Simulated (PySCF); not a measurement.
**Sodium Potassium (KNa): geometry, electronic excitations**

Wanted: the electronic excitations of Sodium Potassium (KNa) (`[Na][K]`), by calculation.

The runs use PySCF 2.14.0, with density-fitted response routines of our own; the level of theory stands in each step. All values are computed, except where a source is named. Atoms are numbered from 0 throughout.

## (1) Starting geometry

2 atoms, charge 0, multiplicity 1; geometry from: GFN2-xTB. The atoms were then displaced at random by about 0.03 Å, so the start is not that level's minimum.

Bonds of the start (Å): Na0–K1 3.13.

## (2) Geometry optimisation at PBE0-D3(BJ)/def2-SVP

The job: settings as JSON, then the geometry in Å.

```
{"job": {"xc": "PBE0", "basis": "def2-SVP", "d3": "d3bj", "grid": 1, "shake": 0.03, "kind": "geom"}, "charge": 0, "multiplicity": 1}
Na     1.589200    -0.081830     0.006110
K     -1.539490    -0.005880    -0.028340
```

On the command line:

```
> OMP_NUM_THREADS=1 python probes_run.py task.json out
```

One launch serves the whole session: the jobs run in the order shown.

**Question.** This job is followed by: TDDFT PBE0/def2-TZVPD, vertical, gas phase, core orbitals frozen in the response. What will the session give for the following? point group; rotational constants (main isotopes); lowest singlet (PBE0/def2-TZVPD); lowest triplet.

As calculated:

```
                            quantity                        value
                         point group                        Cinfv
rotational constants (main isotopes)               2.73, 2.73 GHz
    lowest singlet (PBE0/def2-TZVPD)  1.70 eV (728 nm), f = 0.593
                      lowest triplet                      0.73 eV
```

What this shows: The start was shaken at random, so part of the energy gained undoes that. The optimisation took 4 steps and gained 0.098 eV; among the close pairs (by a distance rule), Na0–K1 changed most, from 3.130 to 3.578 Å. The first singlet state (HOMO→LUMO 0.98) lies at 1.70 eV and is bright; of the 10 states computed, the strongest absorption comes from states 2 to 3 together at 2.13 eV. State 1 absorbs in the visible (728 nm). The lowest triplet lies 0.97 eV below the lowest singlet (triplets in Tamm-Dancoff, singlets in full TDDFT). The dipole moment, 3.03 D, compares with 2.67 D measured.

**Sources of the measured values.**

From NIST CCCBDB Release 22 (SRD 101), experimental dipoles, for the gas: dipole moment 2.667 D.

Wall times with 2 atoms in the input: TDDFT PBE0/def2-TZVPD, 1.6 s; PBE0-D3(BJ)/def2-SVP geometry optimisation, 2.6 s. They ran on one thread of Intel Xeon Platinum 8259CL. This isn't a like-for-like benchmark. The hosts were shared with other jobs.
